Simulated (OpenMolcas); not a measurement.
# Pt⁶⁺ among point charges: CASSCF and CASPT2 levels and susceptibility, part 2 of 2

How does a field of 4 point charges split the states of Pt⁶⁺, and what χT follows?

OpenMolcas 26.06; ANO-RCC-VDZP, DKH2, active space 4 electrons in 5 orbitals (5d), orbitals: per spin and parity. Surroundings: 4 point charges of -2 e arranged as a tetrahedron (Td), 2.13 Å from the ion. The steps go on from the part before.

## Step 7: CASPT2: IPEA 0.25, imaginary shift 0.1 (closed shells correlated: 4f 5s 5p)

Input file a.inp:

```
>>> COPY JOB001 $Project.JobIph
&CASPT2
Multistate=5 1 2 3 4 5
NoMult
Frozen=23
IPEA=0.25
Imaginary=0.1
MaxIter=60
WThr=0.0 0.3 0.05
PrWF=0.5
NoMix
>>> COPY JOB002 $Project.JobIph
&CASPT2
Multistate=45 1 2 3 4 5 6 7 8 9 10 11 12 13 14 15 16 17 18 19 20 21 22
23 24 25 26 27 28 29 30 31 32 33 34 35 36 37 38 39 40 41 42 43 44 45
NoMult
Frozen=23
IPEA=0.25
Imaginary=0.1
MaxIter=60
WThr=0.0 0.3 0.05
PrWF=0.5
NoMix
>>> COPY JOB003 $Project.JobIph
&CASPT2
Multistate=50 1 2 3 4 5 6 7 8 9 10 11 12 13 14 15 16 17 18 19 20 21 22
23 24 25 26 27 28 29 30 31 32 33 34 35 36 37 38 39 40 41 42 43 44 45 46
47 48 49 50
NoMult
Frozen=23
IPEA=0.25
Imaginary=0.1
MaxIter=60
WThr=0.0 0.3 0.05
PrWF=0.5
NoMix
```

The program printed:

```text
Orbital specifications:
      -----------------------

      Symmetry species                           1
                                                 a
      Frozen orbitals                           23
      Inactive orbitals                         11
      Active orbitals                            5
      Secondary orbitals                        20
      Deleted orbitals                           0
      Number of basis functions                 59
Type of calculation                        SS-CASPT2
      Fock operator                              state-specific
      IPEA shift                                 0.25
      Real shift                                 0.00
      Imaginary shift                            0.10
      The input orbitals will be transformed to quasi-canonical
Reference energy:      -18399.4362324302
      E2 (Non-variational):      -0.2057890127
      Shift correction:          -0.0000598837
      E2 (Variational):          -0.2058488964
      Total energy:          -18399.6420813266
      Residual norm:              0.0000007029
      Reference weight:           0.96756
      Contributions to the CASPT2 correlation energy
      Active & Virtual Only:         -0.0207087413
      One Inactive Excited:          -0.0887974808
      Two Inactive Excited:          -0.0962827906
Reference energy:      -18399.4362324302
      E2 (Non-variational):      -0.2057878770
      Shift correction:          -0.0000598790
      E2 (Variational):          -0.2058477560
      Total energy:          -18399.6420801861
      Residual norm:              0.0000007025
      Reference weight:           0.96756
      Contributions to the CASPT2 correlation energy
      Active & Virtual Only:         -0.0207031333
      One Inactive Excited:          -0.0888066803
      Two Inactive Excited:          -0.0962780634
::    CASPT2 Root  1     Total energy: -18399.64208133
::    CASPT2 Root  2     Total energy: -18399.64208019
::    CASPT2 Root  3     Total energy: -18399.64207180
::    CASPT2 Root  4     Total energy: -18399.63276090
::    CASPT2 Root  5     Total energy: -18399.63279134
Orbital specifications:
      -----------------------

      Symmetry species                           1
                                                 a
      Frozen orbitals                           23
      Inactive orbitals                         11
      Active orbitals                            5
      Secondary orbitals                        20
      Deleted orbitals                           0
      Number of basis functions                 59
Type of calculation                        SS-CASPT2
      Fock operator                              state-specific
      IPEA shift                                 0.25
      Real shift                                 0.00
      Imaginary shift                            0.10
      The input orbitals will be transformed to quasi-canonical
Reference energy:      -18399.3443728731
      E2 (Non-variational):      -0.2075185878
      Shift correction:          -0.0000630929
      E2 (Variational):          -0.2075816807
      Total energy:          -18399.5519545537
      Residual norm:              0.0000002908
      Reference weight:           0.96708
      Contributions to the CASPT2 correlation energy
      Active & Virtual Only:         -0.0206544638
      One Inactive Excited:          -0.0916524118
      Two Inactive Excited:          -0.0952117122
Reference energy:      -18399.3443728731
      E2 (Non-variational):      -0.2076229371
      Shift correction:          -0.0000632946
      E2 (Variational):          -0.2076862317
      Total energy:          -18399.5520591048
      Residual norm:              0.0000002928
      Reference weight:           0.96703
      Contributions to the CASPT2 correlation energy
      Active & Virtual Only:         -0.0206919300
      One Inactive Excited:          -0.0917186685
      Two Inactive Excited:          -0.0952123386
::    CASPT2 Root  1     Total energy: -18399.55195455
::    CASPT2 Root  2     Total energy: -18399.55205910
::    CASPT2 Root  3     Total energy: -18399.55205555
::    CASPT2 Root  4     Total energy: -18399.54866841
::    CASPT2 Root  5     Total energy: -18399.54882552
::    CASPT2 Root  6     Total energy: -18399.54882658
::    CASPT2 Root  7     Total energy: -18399.54593543
::    CASPT2 Root  8     Total energy: -18399.54589548
::    CASPT2 Root  9     Total energy: -18399.54605575
::    CASPT2 Root 10     Total energy: -18399.54275870
::    CASPT2 Root 11     Total energy: -18399.54254440
::    CASPT2 Root 12     Total energy: -18399.54198703
::    CASPT2 Root 13     Total energy: -18399.54199808
::    CASPT2 Root 14     Total energy: -18399.54194882
::    CASPT2 Root 15     Total energy: -18399.53759421
::    CASPT2 Root 16     Total energy: -18399.53759626
::    CASPT2 Root 17     Total energy: -18399.53759928
::    CASPT2 Root 18     Total energy: -18399.53467534
::    CASPT2 Root 19     Total energy: -18399.53407167
::    CASPT2 Root 20     Total energy: -18399.53397728
::    CASPT2 Root 21     Total energy: -18399.53376705
::    CASPT2 Root 22     Total energy: -18399.53125860
::    CASPT2 Root 23     Total energy: -18399.53130952
::    CASPT2 Root 24     Total energy: -18399.53127037
::    CASPT2 Root 25     Total energy: -18399.52639490
::    CASPT2 Root 26     Total energy: -18399.52646635
::    CASPT2 Root 27     Total energy: -18399.52204893
::    CASPT2 Root 28     Total energy: -18399.52124943
::    CASPT2 Root 29     Total energy: -18399.52127146
::    CASPT2 Root 30     Total energy: -18399.52123357
Orbital specifications:
      -----------------------

      Symmetry species                           1
                                                 a
      Frozen orbitals                           23
      Inactive orbitals                         11
      Active orbitals                            5
      Secondary orbitals                        20
      Deleted orbitals                           0
      Number of basis functions                 59
Type of calculation                        SS-CASPT2
      Fock operator                              state-specific
      IPEA shift                                 0.25
      Real shift                                 0.00
      Imaginary shift                            0.10
      The input orbitals will be transformed to quasi-canonical
Reference energy:      -18399.3034989605
      E2 (Non-variational):      -0.2072386219
      Shift correction:          -0.0000583946
      E2 (Variational):          -0.2072970165
      Total energy:          -18399.5107959770
      Residual norm:              0.0000001301
      Reference weight:           0.96786
      Contributions to the CASPT2 correlation energy
      Active & Virtual Only:         -0.0202804289
      One Inactive Excited:          -0.0916420208
      Two Inactive Excited:          -0.0953161723
Reference energy:      -18399.2987156511
      E2 (Non-variational):      -0.2088031143
      Shift correction:          -0.0000611516
      E2 (Variational):          -0.2088642659
      Total energy:          -18399.5075799170
      Residual norm:              0.0000001881
      Reference weight:           0.96707
      Contributions to the CASPT2 correlation energy
      Active & Virtual Only:         -0.0198406437
      One Inactive Excited:          -0.0947519125
      Two Inactive Excited:          -0.0942105581
::    CASPT2 Root  1     Total energy: -18399.51079598
::    CASPT2 Root  2     Total energy: -18399.50757992
::    CASPT2 Root  3     Total energy: -18399.50685394
::    CASPT2 Root  4     Total energy: -18399.50770714
::    CASPT2 Root  5     Total energy: -18399.50296599
::    CASPT2 Root  6     Total energy: -18399.50288690
::    CASPT2 Root  7     Total energy: -18399.50303441
::    CASPT2 Root  8     Total energy: -18399.49919351
::    CASPT2 Root  9     Total energy: -18399.49883217
::    CASPT2 Root 10     Total energy: -18399.49641455
::    CASPT2 Root 11     Total energy: -18399.49579957
::    CASPT2 Root 12     Total energy: -18399.49549837
::    CASPT2 Root 13     Total energy: -18399.49573917
::    CASPT2 Root 14     Total energy: -18399.49970457
::    CASPT2 Root 15     Total energy: -18399.49774775
::    CASPT2 Root 16     Total energy: -18399.49780205
::    CASPT2 Root 17     Total energy: -18399.49818358
::    CASPT2 Root 18     Total energy: -18399.49366788
::    CASPT2 Root 19     Total energy: -18399.49338223
::    CASPT2 Root 20     Total energy: -18399.48954536
::    CASPT2 Root 21     Total energy: -18399.48953841
::    CASPT2 Root 22     Total energy: -18399.48973985
::    CASPT2 Root 23     Total energy: -18399.48081460
::    CASPT2 Root 24     Total energy: -18399.47217492
::    CASPT2 Root 25     Total energy: -18399.47176184
::    CASPT2 Root 26     Total energy: -18399.47177254
::    CASPT2 Root 27     Total energy: -18399.46174930
::    CASPT2 Root 28     Total energy: -18399.46174049
::    CASPT2 Root 29     Total energy: -18399.44604951
::    CASPT2 Root 30     Total energy: -18399.44407227
```

This run: 20 s of run time, 1 thread of Arm Neoverse V2, shared host.

SS-CASPT2: lowest energy less the reference's lowest, -0.2058 hartree; reference weights 0.959 to 0.968.

States without spin-orbit coupling:

```tsv
state	degeneracy	E (cm-1)	free-ion L (%)
5T2	3	0	D (100)
5E	2	2041	D (100)
3T1	3	19765	H (87)
3T2	3	20478	H (94)
3T1	3	21095	H (79)
3E	2	21822	H (98)
3T1	3	21969	P (68)
3T2	3	22931	F (62)
3T1	3	23667	F (56)
3A2	1	23771	F (100)
3T2	3	24317	G (66)
3E	2	25382	G (97)
3A1	1	26343	G (100)
3T1	3	26518	G (77)
1A1	1	28813	I (67)
1T1	3	29563	I (81)
3T2	3	30305	D (99)
1T2	3	30532	I (98)
1A1	1	31247	G (62)
1E	2	31399	I (64)
3E	2	31448	D (99)
1T1	3	31641	G (81)
1A2	1	31969	I (100)
1T2	3	32131	I (94)
```

With spin-orbit coupling:

| E (cm-1) | Degeneracy | Label | 2S+1 |
| --- | --- | --- | --- |
| 0 | 1 | A1 | 5 |
| 8000 | 3 | T1 | 5 |
| 13890 | 3 | T2 | 5 |
| 14530 | 2 | E | 5 |
| 18070 | 3 | T1 | 5 |
| 18630 | 3 | T2 | 5 |
| 19420 | 1 | A2 | 5 |
| 20650 | 3 | T2 | 5 |
| 20710 | 2 | E | 5 |
| 20800 | 3 | T1 | 5 |
| 20850 | 1 | A1 | 5 |
| 28080 | 1 | A1 | 3 |
| 30680 | 3 | T1 | 3 |
| 30740 | 2 | E | 3 |
| 31000 | 1 | A1 | 3 |
| 31000 | 3 | T2 | 3 |
| 34200 | 1 | A2 | 3 |
| 35210 | 3 | T2 | 3 |
| 35860 | 3 | T1 | 3 |
| 36310 | 3 | T2 | 3 |
| 36530 | 2 | E | 3 |
| 37710 | 3 | T1 | 3 |
| 38200 | 2 | E | 3 |
| 38220 | 3 | T2 | 3 |

Powder χT (cm³ K/mol): 0.00 at 2 K, 0.00 at 5 K, 0.00 at 10 K, 0.00 at 20 K, 0.00 at 50 K, 0.01 at 100 K, 0.01 at 150 K, 0.02 at 200 K, 0.02 at 250 K, 0.03 at 300 K.

## Step 8: The methods side by side

A. CASSCF
B. SS-CASPT2, IPEA 0.25, imaginary shift 0.1 (closed shells correlated: 4f 5s 5p)

```tsv
method	ground state	first state of that spin (cm-1)	first gap with spin-orbit (cm-1)	χT at 300 K
A	5T2	5E 1833	7478.2	0.03
B	5T2	5E 2041	7999.5	0.03
```

## Step 9: Summary of results

This closing draws on all 2 parts.

| quantity | value |
| --- | --- |
| method | SS-CASPT2, IPEA 0.25, imaginary shift 0.1 (closed shells correlated: 4f 5s 5p) |
| spin-free ground state | 5T2, 3-fold in its orbital part |
| first state of the same spin within the active space | 5E at 2040 cm⁻¹ |
| lowest level | 1-fold A1 |
| next level | 7999.5 cm⁻¹ |
| χT at 300 K | 0.03 cm³ K/mol |
| effective moment at 300 K | 0.47 μB |

Cost by method:

```tsv
method	time of its own steps	time with the reference
A. CASSCF	23 s	23 s
B. SS-CASPT2, IPEA 0.25, imaginary shift 0.1, +4f 5s 5p	20 s	43 s
```

Times are of one thread on a shared host.

What this shows: The spin-free ground state (5T2) comes to 100 % from free-ion D terms and keeps the highest spin of the shell. χT at 300 K is 0.03, against 3.01 cm³ K/mol for the spin alone, so spin-orbit coupling lowers it. An active space of the d shell alone favours high spin; real ions in strong fields can be low spin. CASPT2 does not keep the components of a term degenerate, and the means are used. The field of point charges can differ much from that of real complexes. Point charges carry no covalency, so the field is a model and not that of real ligands.
